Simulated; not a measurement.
# C₆H₁₈HfN₂O₂: a spread of methods and bases

Aim: run C₆H₁₈HfN₂O₂ under a spread of inputs, and see what each costs and gives.

Computed with an electronic-structure code, Gaussian basis. Level: the settings change from run to run.

## Step 1: The relaxed structure

The geometry comes from an earlier relaxation with PBE0-D4 in a triple-zeta def2 set; it is a stationary point, not always the lowest conformer. Hf takes a core potential in def2 sets; no spin-orbit term is included.

SMILES `CC(C)[NH][Hf]([OH])([OH])[NH]C(C)C`, 29 atoms, charge 0, spin multiplicity 1.

Atoms are counted from 1 here; the program's logs count them from 0.

Bond lengths: C1–C2 1.519 Å, C1–H12 1.093 Å, C1–H13 1.092 Å, C1–H14 1.095 Å, C2–C3 1.524 Å, C2–N4 1.451 Å, C2–H15 1.101 Å, C3–H16 1.093 Å, C3–H17 1.094 Å, C3–H18 1.094 Å, N4–Hf5 2.052 Å, N4–H19 1.014 Å, Hf5–O6 1.939 Å, Hf5–O7 1.946 Å, Hf5–N8 2.048 Å, O6–H20 0.952 Å, O7–H21 0.952 Å, N8–C9 1.453 Å and more. Angles: C2–C1–H12 111.0°, C2–C1–H13 111.3°, C2–C1–H14 110.2°, H12–C1–H13 108.1°, H12–C1–H14 108.6°, H13–C1–H14 107.5°, C1–C2–C3 110.7°, C1–C2–N4 109.7°, C1–C2–H15 107.4°, C3–C2–N4 111.8°, C3–C2–H15 107.8°, N4–C2–H15 109.2°, C2–C3–H16 110.9°, C2–C3–H17 109.9°, C2–C3–H18 111.5°, H16–C3–H17 107.9°, H16–C3–H18 108.0°, H17–C3–H18 108.6° and more.

## Step 2: r2SCAN/def2-SVPD

Set apart from the defaults: charge +1, multiplicity 2, atoms shaken by 0.08 Å, D3(BJ) with three-body dispersion.

Input file in.yaml:

```yaml
crystal:
  periodic: [false, false, false]
  atoms:
    - {symbol: C, position_ang: [-1.418067, -0.260588, -1.478043]}
    - {symbol: C, position_ang: [-2.637277, -0.164990, -0.429999]}
    - {symbol: C, position_ang: [-2.970664, -1.298998, 0.318827]}
    - {symbol: N, position_ang: [-2.043305, 0.906557, 0.407818]}
    - {symbol: Hf, position_ang: [-0.175555, 1.708957, 0.789912]}
    - {symbol: O, position_ang: [-0.277568, 2.705864, 2.515447]}
    - {symbol: O, position_ang: [0.379569, 2.916964, -0.607262]}
    - {symbol: N, position_ang: [1.254884, 0.308907, 0.979119]}
    - {symbol: C, position_ang: [2.014436, -0.342140, -0.123450]}
    - {symbol: C, position_ang: [3.342984, 0.098810, 0.109543]}
    - {symbol: C, position_ang: [2.018221, -1.897916, -0.224848]}
    - {symbol: H, position_ang: [-1.357778, 0.769655, -2.092071]}
    - {symbol: H, position_ang: [-2.076722, -1.001768, -2.367297]}
    - {symbol: H, position_ang: [-0.656386, -0.619920, -1.112464]}
    - {symbol: H, position_ang: [-3.476651, 0.451581, -0.849055]}
    - {symbol: H, position_ang: [-3.657252, -1.029892, 0.918050]}
    - {symbol: H, position_ang: [-2.143335, -1.818112, 0.602204]}
    - {symbol: H, position_ang: [-3.513585, -1.920981, -0.552000]}
    - {symbol: H, position_ang: [-2.939356, 1.377028, 0.988066]}
    - {symbol: H, position_ang: [-0.294972, 3.256187, 3.118276]}
    - {symbol: H, position_ang: [0.155152, 3.438663, -1.572545]}
    - {symbol: H, position_ang: [1.287000, -0.352622, 1.728516]}
    - {symbol: H, position_ang: [1.758293, 0.017692, -1.022396]}
    - {symbol: H, position_ang: [3.868289, -0.337549, 1.063504]}
    - {symbol: H, position_ang: [3.594552, 1.084779, 0.223511]}
    - {symbol: H, position_ang: [4.224479, -0.316314, -0.712089]}
    - {symbol: H, position_ang: [2.440739, -2.404548, 0.874067]}
    - {symbol: H, position_ang: [2.590919, -2.322921, -0.739491]}
    - {symbol: H, position_ang: [0.696703, -2.169167, -0.334857]}
basis:
  gaussian: {orbitals: def2-SVPD}
total_charge: 1
magnetization: {spin_polarized: true, initial_magnetization: 1}
hamiltonian: {xc: {name: r2SCAN}, dispersion: d3bjatm}
output: {forces: true}
```

Launch:

```bash
dft run in.yaml --threads 11 --pin off --events-out ev --progress --plain --max-ram 174080MiB --backend cuda --devices 0, --max-vram 75GiB
```

The log of the run, cut to the lines that bear on the results:

```text
Functional definition: r2SCAN
  name "r2SCAN"
  cite "Furness, Kaplan, Ning, Perdew & Sun, J. Phys. Chem. Lett. 11, 8208 (2020) doi:10.1021/acs.jpclett.0c02405"
  cite "Furness, Kaplan, Ning, Perdew & Sun, J. Phys. Chem. Lett. 11, 9248 (2020) doi:10.1021/acs.jpclett.0c03077"
  parent r2scan
[...]
3206 factors; their error is unknown
[...]
mean field -14869.60472802 eV, -546.4478947747 hartree, gradient 8.9e-5 eV, S^2 0.765866; 4 other end points of the search recorded, 0 dependent functions left out
[...]
reference -14869.60475911 eV, -546.4478959173 hartree; 48, 47 occupied and 337, 338 virtual orbitals, 3206 factors
Total energy: -14869.85136803 eV, -546.4569586277 hartree
Atom 0 at    -1.418067    -0.260588    -1.478043 Å, force   -13.725252     3.583302    -7.955686 eV/Å
Atom 1 at    -2.637277    -0.164990    -0.429999 Å, force     4.124025     6.308179    -2.896263 eV/Å
Atom 2 at    -2.970664    -1.298998     0.318827 Å, force     0.050311    -4.208323    -7.243580 eV/Å
Atom 3 at    -2.043305     0.906557     0.407818 Å, force    -4.394996     0.669622     3.053611 eV/Å
Atom 4 at    -0.175555     1.708957     0.789912 Å, force     0.336348     3.985744     1.812818 eV/Å
Atom 5 at    -0.277568     2.705864     2.515447 Å, force     0.128775    -9.994059   -11.191361 eV/Å
Atom 6 at     0.379569     2.916964    -0.607262 Å, force    -1.232037     1.948737    -4.486508 eV/Å
[...]
Atom 13 at    -0.656386    -0.619920    -1.112464 Å, force     8.641722    -4.258175     3.745173 eV/Å
Atom 14 at    -3.476651     0.451581    -0.849055 Å, force     0.036607    -1.266458    -0.408532 eV/Å
Atom 15 at    -3.657252    -1.029892     0.918050 Å, force    -5.172542     1.257166     5.568287 eV/Å
Atom 16 at    -2.143335    -1.818112     0.602204 Å, force     2.365369    -1.740767     1.586035 eV/Å
Atom 17 at    -3.513585    -1.920981    -0.552000 Å, force     0.934972     0.531243     2.063092 eV/Å
Atom 18 at    -2.939356     1.377028     0.988066 Å, force     3.022077    -1.143497    -1.463685 eV/Å
Atom 19 at    -0.294972     3.256187     3.118276 Å, force    -0.224414     8.821986     9.605405 eV/Å
Atom 20 at     0.155152     3.438663    -1.572545 Å, force     1.136532    -2.290349     4.364866 eV/Å
Atom 21 at     1.287000    -0.352622     1.728516 Å, force     0.187269    -0.334080     1.272325 eV/Å
Atom 22 at     1.758293     0.017692    -1.022396 Å, force    -1.774611     1.720796    -3.816657 eV/Å
Atom 23 at     3.868289    -0.337549     1.063504 Å, force    -1.325854     0.314242    -1.188341 eV/Å
Atom 24 at     3.594552     1.084779     0.223511 Å, force    -0.051189     3.236367    -0.116228 eV/Å
Atom 25 at     4.224479    -0.316314    -0.712089 Å, force    -2.650140     0.992188     1.663617 eV/Å
Atom 26 at     2.440739    -2.404548     0.874067 Å, force    -1.644622     1.564278    -2.485880 eV/Å
Atom 27 at     2.590919    -2.322921    -0.739491 Å, force     8.742708    -6.200057    -9.608878 eV/Å
Atom 28 at     0.696703    -2.169167    -0.334857 Å, force     4.293055     0.040771     0.134525 eV/Å
Dipole moment:    -0.548269    -0.489095    -0.408555 e Å
```

Wall time 13 s (1 × H100 with 11 threads of AMD EPYC 7R13, shared host).

Largest force 19.017 eV/Å, ⟨S²⟩ 0.766.

## Step 3: SVWN5/def2-TZVPP

Set apart from the defaults: charge -1, multiplicity 2.

Input file in.yaml:

```yaml
crystal:
  periodic: [false, false, false]
  atoms:
    - {symbol: C, position_ang: [-1.586622, -0.272768, -1.586540]}
    - {symbol: C, position_ang: [-2.606129, -0.007305, -0.492032]}
    - {symbol: C, position_ang: [-2.982484, -1.300665, 0.220079]}
    - {symbol: N, position_ang: [-2.085231, 0.984082, 0.429875]}
    - {symbol: Hf, position_ang: [-0.194712, 1.704465, 0.774392]}
    - {symbol: O, position_ang: [-0.337656, 2.596369, 2.490029]}
    - {symbol: O, position_ang: [0.405845, 2.794120, -0.722538]}
    - {symbol: N, position_ang: [1.166503, 0.180572, 0.912132]}
    - {symbol: C, position_ang: [2.036648, -0.396034, -0.098512]}
    - {symbol: C, position_ang: [3.487173, 0.028007, 0.098177]}
    - {symbol: C, position_ang: [1.914443, -1.913609, -0.138048]}
    - {symbol: H, position_ang: [-1.333802, 0.648191, -2.118816]}
    - {symbol: H, position_ang: [-1.965616, -0.992810, -2.314717]}
    - {symbol: H, position_ang: [-0.669572, -0.689963, -1.156926]}
    - {symbol: H, position_ang: [-3.513388, 0.388085, -0.975290]}
    - {symbol: H, position_ang: [-3.717352, -1.112017, 1.007137]}
    - {symbol: H, position_ang: [-2.095777, -1.740378, 0.685805]}
    - {symbol: H, position_ang: [-3.410984, -2.030031, -0.473884]}
    - {symbol: H, position_ang: [-2.797525, 1.257957, 1.097403]}
    - {symbol: H, position_ang: [-0.182661, 3.331817, 3.074173]}
    - {symbol: H, position_ang: [0.185614, 3.287049, -1.506921]}
    - {symbol: H, position_ang: [1.355923, -0.239825, 1.816024]}
    - {symbol: H, position_ang: [1.708470, -0.004716, -1.070509]}
    - {symbol: H, position_ang: [3.858573, -0.329498, 1.064126]}
    - {symbol: H, position_ang: [3.571003, 1.116288, 0.085379]}
    - {symbol: H, position_ang: [4.134215, -0.380525, -0.683547]}
    - {symbol: H, position_ang: [2.244172, -2.343128, 0.814049]}
    - {symbol: H, position_ang: [2.532340, -2.345213, -0.930064]}
    - {symbol: H, position_ang: [0.878579, -2.218517, -0.300455]}
basis:
  gaussian: {orbitals: def2-TZVPP}
total_charge: -1
magnetization: {spin_polarized: true, initial_magnetization: 1}
hamiltonian: {xc: {name: SVWN5}}
```

The command is unchanged.

The log of the run:

```text
Functional definition: SVWN5
  name "SVWN5"
  cite "Dirac, Proc. Camb. Phil. Soc. 26, 376 (1930) doi:10.1017/S0305004100016108"
  cite "Slater, Phys. Rev. 81, 385 (1951) doi:10.1103/PhysRev.81.385"
  cite "Vosko, Wilk & Nusair, Can. J. Phys. 58, 1200 (1980) doi:10.1139/p80-159"
  exchange = slater_x
  correlation = vwn5_c
3112 factors; their error is unknown
mean field evaluation 1: about -14744.2700 eV, gradient 1.0e2 eV
mean field evaluation 2: about -14531.7967 eV, gradient 2.2e2 eV
mean field evaluation 4: about -14787.9439 eV, gradient 2.4e1 eV
mean field evaluation 8: about -14790.2760 eV, gradient 4.5e-1 eV
mean field evaluation 16: about -14790.2208 eV, gradient 6.3e-2 eV
mean field evaluation 32: about -14788.3153 eV, gradient 5.3e0 eV
mean field -14790.22085230 eV, -543.5305911502 hartree, gradient 8.0e-5 eV, S^2 0.750460; 4 other end points of the search recorded, 0 dependent functions left out
reference -14790.22092146 eV, -543.5305936919 hartree; 49, 48 occupied and 569, 570 virtual orbitals, 3112 factors
Total energy: -14790.22092146 eV, -543.5305936919 hartree
```

Wall time 8 s (1 × H100 with 11 threads of AMD EPYC 7R13, shared host).

⟨S²⟩ 0.750.

## Step 4: B2PLYP/def2-mTZVPP

Set apart from the defaults: atoms shaken by 0.15 Å, high accuracy.

Input file in.yaml:

```yaml
crystal:
  periodic: [false, false, false]
  atoms:
    - {symbol: C, position_ang: [-1.527681, -0.239077, -1.623364]}
    - {symbol: C, position_ang: [-2.463666, 0.359560, -0.562888]}
    - {symbol: C, position_ang: [-2.827770, -1.468667, 0.308163]}
    - {symbol: N, position_ang: [-2.091965, 1.057793, 0.242852]}
    - {symbol: Hf, position_ang: [-0.230448, 1.348876, 0.611800]}
    - {symbol: O, position_ang: [-0.208597, 2.402249, 2.576164]}
    - {symbol: O, position_ang: [0.563473, 2.556525, -0.591827]}
    - {symbol: N, position_ang: [1.219641, 0.058528, 0.971873]}
    - {symbol: C, position_ang: [2.019866, -0.032896, -0.041325]}
    - {symbol: C, position_ang: [3.578239, 0.105603, -0.132395]}
    - {symbol: C, position_ang: [1.997978, -2.296951, -0.099756]}
    - {symbol: H, position_ang: [-1.283251, 0.611186, -2.422849]}
    - {symbol: H, position_ang: [-1.872509, -0.721287, -2.325711]}
    - {symbol: H, position_ang: [-0.352109, -0.729128, -0.999866]}
    - {symbol: H, position_ang: [-3.589922, 0.576067, -0.973612]}
    - {symbol: H, position_ang: [-3.501732, -1.157887, 1.029968]}
    - {symbol: H, position_ang: [-2.176871, -1.862256, 0.568890]}
    - {symbol: H, position_ang: [-3.534811, -2.046306, -0.266002]}
    - {symbol: H, position_ang: [-2.741203, 1.208558, 0.835944]}
    - {symbol: H, position_ang: [-0.121800, 3.217622, 3.064895]}
    - {symbol: H, position_ang: [0.171400, 3.365289, -1.429626]}
    - {symbol: H, position_ang: [1.520833, -0.065189, 1.723417]}
    - {symbol: H, position_ang: [1.797876, 0.110560, -1.103947]}
    - {symbol: H, position_ang: [3.780263, -0.363342, 1.084388]}
    - {symbol: H, position_ang: [3.783037, 1.093351, 0.250396]}
    - {symbol: H, position_ang: [4.335492, -0.234890, -0.668348]}
    - {symbol: H, position_ang: [2.526514, -2.394850, 0.846770]}
    - {symbol: H, position_ang: [2.384411, -2.264725, -0.794147]}
    - {symbol: H, position_ang: [0.973910, -2.149648, -0.474799]}
basis:
  gaussian: {orbitals: def2-mTZVPP}
hamiltonian: {xc: {name: B2PLYP}}
accuracy: high
```

Same command.

The log of the run, cut to the lines that bear on the results:

```text
Functional definition: B2PLYP
  name "B2PLYP"
  cite "Grimme, J. Chem. Phys. 124, 034108 (2006) doi:10.1063/1.2148954"
  cite "Becke, Phys. Rev. A 38, 3098 (1988) doi:10.1103/PhysRevA.38.3098"
  cite "Lee, Yang & Parr, Phys. Rev. B 37, 785 (1988) doi:10.1103/PhysRevB.37.785"
[...]
7491 factors; integrals over basis functions are off by at most 2.5e-6 eV
[...]
mean field -14849.84084734 eV, -545.7215855563 hartree, gradient 6.2e-8 eV, S^2 0.000000; 0 other end points of the search recorded, 0 dependent functions left out; unrestricted orbitals would lower it
10 core orbitals not correlated: weight in the atoms' cores, before any rotation towards them, 1.000 or more for the frozen orbitals, at most 0.000 for the correlated occupied ones
reference -14849.84089061 eV, -545.7215871463 hartree; 38, 38 occupied and 288, 288 virtual orbitals, 7491 factors
second order -68.44733790 eV of doubles, -0.00000000 eV of singles
Total energy: -14868.32167185 eV, -546.4007433299 hartree
```

It took 11 s on 1 × H100 with 11 threads of AMD EPYC 7R13, shared host; peak host memory 4 GiB.

## Step 5: r2SCAN/def2-TZVPP

This run has multiplicity 3, a grid of angular degree 23, finite nuclei, D3(BJ) dispersion, high accuracy.

Input file in.yaml:

```yaml
crystal:
  periodic: [false, false, false]
  atoms:
    - {symbol: C, position_ang: [-1.586622, -0.272768, -1.586540]}
    - {symbol: C, position_ang: [-2.606129, -0.007305, -0.492032]}
    - {symbol: C, position_ang: [-2.982484, -1.300665, 0.220079]}
    - {symbol: N, position_ang: [-2.085231, 0.984082, 0.429875]}
    - {symbol: Hf, position_ang: [-0.194712, 1.704465, 0.774392]}
    - {symbol: O, position_ang: [-0.337656, 2.596369, 2.490029]}
    - {symbol: O, position_ang: [0.405845, 2.794120, -0.722538]}
    - {symbol: N, position_ang: [1.166503, 0.180572, 0.912132]}
    - {symbol: C, position_ang: [2.036648, -0.396034, -0.098512]}
    - {symbol: C, position_ang: [3.487173, 0.028007, 0.098177]}
    - {symbol: C, position_ang: [1.914443, -1.913609, -0.138048]}
    - {symbol: H, position_ang: [-1.333802, 0.648191, -2.118816]}
    - {symbol: H, position_ang: [-1.965616, -0.992810, -2.314717]}
    - {symbol: H, position_ang: [-0.669572, -0.689963, -1.156926]}
    - {symbol: H, position_ang: [-3.513388, 0.388085, -0.975290]}
    - {symbol: H, position_ang: [-3.717352, -1.112017, 1.007137]}
    - {symbol: H, position_ang: [-2.095777, -1.740378, 0.685805]}
    - {symbol: H, position_ang: [-3.410984, -2.030031, -0.473884]}
    - {symbol: H, position_ang: [-2.797525, 1.257957, 1.097403]}
    - {symbol: H, position_ang: [-0.182661, 3.331817, 3.074173]}
    - {symbol: H, position_ang: [0.185614, 3.287049, -1.506921]}
    - {symbol: H, position_ang: [1.355923, -0.239825, 1.816024]}
    - {symbol: H, position_ang: [1.708470, -0.004716, -1.070509]}
    - {symbol: H, position_ang: [3.858573, -0.329498, 1.064126]}
    - {symbol: H, position_ang: [3.571003, 1.116288, 0.085379]}
    - {symbol: H, position_ang: [4.134215, -0.380525, -0.683547]}
    - {symbol: H, position_ang: [2.244172, -2.343128, 0.814049]}
    - {symbol: H, position_ang: [2.532340, -2.345213, -0.930064]}
    - {symbol: H, position_ang: [0.878579, -2.218517, -0.300455]}
basis:
  gaussian: {orbitals: def2-TZVPP, final_grid: {core_spheres: 8, valence_spheres: 7, degree: 23}, nuclear_model: gaussian}
magnetization: {spin_polarized: true, initial_magnetization: 2}
hamiltonian: {xc: {name: r2SCAN}, dispersion: d3bj}
accuracy: high
output: {forces: true}
```

Same command.

The log of the run, cut to the lines that bear on the results:

```text
Warning: the engine holds no damping parameters fitted to this dispersion correction and functional, so the run takes those fitted to r2scan beside the three-body term, which d3bj leaves out (hamiltonian.dispersion, under Limitations)
Functional definition: r2SCAN
  name "r2SCAN"
  cite "Furness, Kaplan, Ning, Perdew & Sun, J. Phys. Chem. Lett. 11, 8208 (2020) doi:10.1021/acs.jpclett.0c02405"
  cite "Furness, Kaplan, Ning, Perdew & Sun, J. Phys. Chem. Lett. 11, 9248 (2020) doi:10.1021/acs.jpclett.0c03077"
  parent r2scan
[...]
11332 factors; integrals over basis functions are off by at most 7.9e-6 eV
[...]
mean field -14896.71856987 eV, -547.4443100841 hartree, gradient 9.8e-8 eV, S^2 2.011683; 10 other end points of the search recorded, 0 dependent functions left out
[...]
reference -14896.71857895 eV, -547.4443104180 hartree; 49, 47 occupied and 569, 571 virtual orbitals, 11332 factors
Total energy: -14896.96791022 eV, -547.4534731732 hartree
[...]
Atom 18 at    -2.797525     1.257957     1.097403 Å, force    -0.944329     0.290954     0.680224 eV/Å
Atom 19 at    -0.182661     3.331817     3.074173 Å, force    -0.003823     0.220039     0.094527 eV/Å
Atom 20 at     0.185614     3.287049    -1.506921 Å, force     0.008491     0.127706    -0.135247 eV/Å
Atom 21 at     1.355923    -0.239825     1.816024 Å, force     0.018244    -0.019708     0.197599 eV/Å
Atom 22 at     1.708470    -0.004716    -1.070509 Å, force    -0.028182     0.047948     0.058460 eV/Å
Atom 23 at     3.858573    -0.329498     1.064126 Å, force    -0.003312     0.018280    -0.038171 eV/Å
Atom 24 at     3.571003     1.116288     0.085379 Å, force     0.004946    -0.024154     0.001305 eV/Å
Atom 25 at     4.134215    -0.380525    -0.683547 Å, force    -0.106802    -0.039204    -0.034194 eV/Å
Atom 26 at     2.244172    -2.343128     0.814049 Å, force    -0.013559    -0.005741    -0.038215 eV/Å
Atom 27 at     2.532340    -2.345213    -0.930064 Å, force     0.004519     0.125694     0.005275 eV/Å
Atom 28 at     0.878579    -2.218517    -0.300455 Å, force     0.023569    -0.004684     0.008144 eV/Å
Dipole moment:     0.125739    -0.653113    -0.435805 e Å
```

Run time: 32 s. Hardware: 1 × H100 with 11 threads of AMD EPYC 7R13, shared host; peak host memory 3 GiB.

Largest force 2.274 eV/Å, dipole 3.82 D, ⟨S²⟩ 2.012.

## Step 6: CAM-B3LYP/def2-SVPD

Set apart from the defaults: multiplicity 3, D3(BJ) dispersion, the search for lower states set to off.

Edit in.yaml of step 5 so:

```diff
@@ -33,6 +33,5 @@
 basis:
-  gaussian: {orbitals: def2-TZVPP, final_grid: {core_spheres: 8, valence_spheres: 7, degree: 23}, nuclear_model: gaussian}
+  gaussian: {orbitals: def2-SVPD}
 magnetization: {spin_polarized: true, initial_magnetization: 2}
-hamiltonian: {xc: {name: r2SCAN}, dispersion: d3bj}
-accuracy: high
-output: {forces: true}
+hamiltonian: {xc: {name: CAM-B3LYP}, dispersion: d3bj}
+scf: {lower_state_search: off}
```

Launched as before.

The log of the run, cut to the lines that bear on the results:

```text
Functional definition: CAM-B3LYP
  name "CAM-B3LYP"
  cite "Yanai, Tew & Handy, Chem. Phys. Lett. 393, 51 (2004) doi:10.1016/j.cplett.2004.06.011"
  cite "Iikura, Tsuneda, Yanai & Hirao, J. Chem. Phys. 115, 3540 (2001) doi:10.1063/1.1383587"
  cite "Becke, Phys. Rev. A 38, 3098 (1988) doi:10.1103/PhysRevA.38.3098"
  cite "Lee, Yang & Parr, Phys. Rev. B 37, 785 (1988) doi:10.1103/PhysRevB.37.785"
  cite "Vosko, Wilk & Nusair, Can. J. Phys. 58, 1200 (1980) doi:10.1139/p80-159"
[...]
  # Exact exchange under (alpha + beta erf(omega r))/r, Becke's under what is left of 1/r.
[...]
3224 factors; their error is unknown
1262 factors; integrals over basis functions are off by at most 5.6e-6 eV
[...]
mean field -14880.61183032 eV, -546.8523983234 hartree, gradient 9.1e-6 eV, S^2 2.010620; 0 other end points of the search recorded, 0 dependent functions left out
reference -14880.61204830 eV, -546.8524063338 hartree; 49, 47 occupied and 336, 338 virtual orbitals, 3224 factors
Total energy: -14881.27349782 eV, -546.8767141555 hartree
Checks for a lower state left out: stability, starts, cluster_reference, orbital_swaps, neighbouring_geometries, increment
```

Wall time 6.5 s (1 × H100 with 11 threads of AMD EPYC 7R13, shared host).

⟨S²⟩ 2.011.

## Step 7: B97M-V/def2-SVPD

Options: a grid of angular degree 23, finite nuclei, relativity set to none.

Edit in.yaml of step 6 so:

```diff
@@ -33,5 +33,3 @@
 basis:
-  gaussian: {orbitals: def2-SVPD}
-magnetization: {spin_polarized: true, initial_magnetization: 2}
-hamiltonian: {xc: {name: CAM-B3LYP}, dispersion: d3bj}
-scf: {lower_state_search: off}
+  gaussian: {orbitals: def2-SVPD, final_grid: {core_spheres: 8, valence_spheres: 7, degree: 23}, nuclear_model: gaussian}
+hamiltonian: {xc: {name: B97M-V}, pseudopotentials: {relativity: none}}
```

The command is unchanged.

The log of the run, cut to the lines that bear on the results:

```text
Functional definition: B97M-V
  name "B97M-V"
  cite "Mardirossian & Head-Gordon, J. Chem. Phys. 142, 074111 (2015) doi:10.1063/1.4907719"
  cite "Becke, J. Chem. Phys. 107, 8554 (1997) doi:10.1063/1.475007"
  cite "Vydrov & Van Voorhis, J. Chem. Phys. 133, 244103 (2010) doi:10.1063/1.3521275"
  # Of w^i u^j: cxij and so on, Table III.
[...]
  gx(w, u) = cx00 + cx01*u + cx02*u^2 + (cx10 + cx11*u)*w
  gss(w, u) = css00 + css02*u^2 + css10*w + (css32*w^3 + css42*w^4)*u^2
  gos(w, u) = cos00 + cos01*u + cos03*u^3 + cos10*w + cos32*w^3*u^2
[...]
      + integral(e_c_pw_mod_opposite_spin*gos(b97_w_opposite, b97_u_opposite)) + vv10(b, c)
3206 factors; their error is unknown
[...]
mean field -14891.53310924 eV, -547.2537479209 hartree, gradient 3.1e-5 eV, S^2 0.000000; 0 other end points of the search recorded, 0 dependent functions left out
reference -14891.53321300 eV, -547.2537517341 hartree; 48, 48 occupied and 337, 337 virtual orbitals, 3206 factors
Total energy: -14891.53321300 eV, -547.2537517341 hartree
```

Run time: 3.5 s. Hardware: 1 × H100 with 11 threads of AMD EPYC 7R13, shared host.

(Continued in part 2 of 2.)
